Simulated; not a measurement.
# Ne⁺ in [He] 2s2 2p5: an all-electron calculation

What are the levels of the neon ion Ne+, how large are its shells, and how does its energy divide?

Method: Dirac Kohn-Sham, PBE, spin-unpolarised, spherical densities, finite nucleus; open shells are shared between the two j in proportion to 2j + 1. Code: a radial shooting solver on a logarithmic mesh, Libxc functionals.

## 1. The system

```
element            : neon (Z = 10)
charge             : +1
electrons          : 9
configuration      : [He] 2s2 2p5
nuclear rms radius : 3.0055 fm
```

Outer shells as boxes (Hund's rule):

Ne⁺
```
[He] core
2s [↑↓]
2p [↑↓][↑↓][↑ ]
```

## 2. Self-consistent calculation

Settings of this run:

```text
Z 10
configuration [He] 2s2 2p5 3s0 3p0 3d0
relativity Dirac
functional pbe,pbe
spin unpolarised
j_filling average
nucleus finite rms 3.0055 fm
c 137.035999084
```

**Question.** What will this run give?

The runs gave:

| quantity | value |
| --- | --- |
| total energy | -128.18750 hartree |
| exchange-correlation share of it | 9.22 % |
| −T/E | 1.0002 |
| highest occupied level | 2p3/2, -32.234 eV |
| most extended occupied level | 2p3/2, <r> = 0.884 bohr |
| radius at density 0.001 e/bohr³ | 2.63 bohr |
| maxima of the radial density | 2 |
| ionisation energy, NIST | 40.963 (exp.) eV |

What this shows: The radial density shows 2 maxima for 2 occupied principal shells. The top level binds by 32.234 eV, 79 % of the NIST ionisation energy of 40.963 eV; the potential of a semilocal functional falls off too fast, so its top eigenvalue is too shallow. Spin polarisation and multiplet splitting are left out.

**Sources of the measured values.**

From NIST: ionisation energy of Ne⁺ 40.963 eV.

The run behind this took 0.04 s of wall time on one thread (processor not recorded).
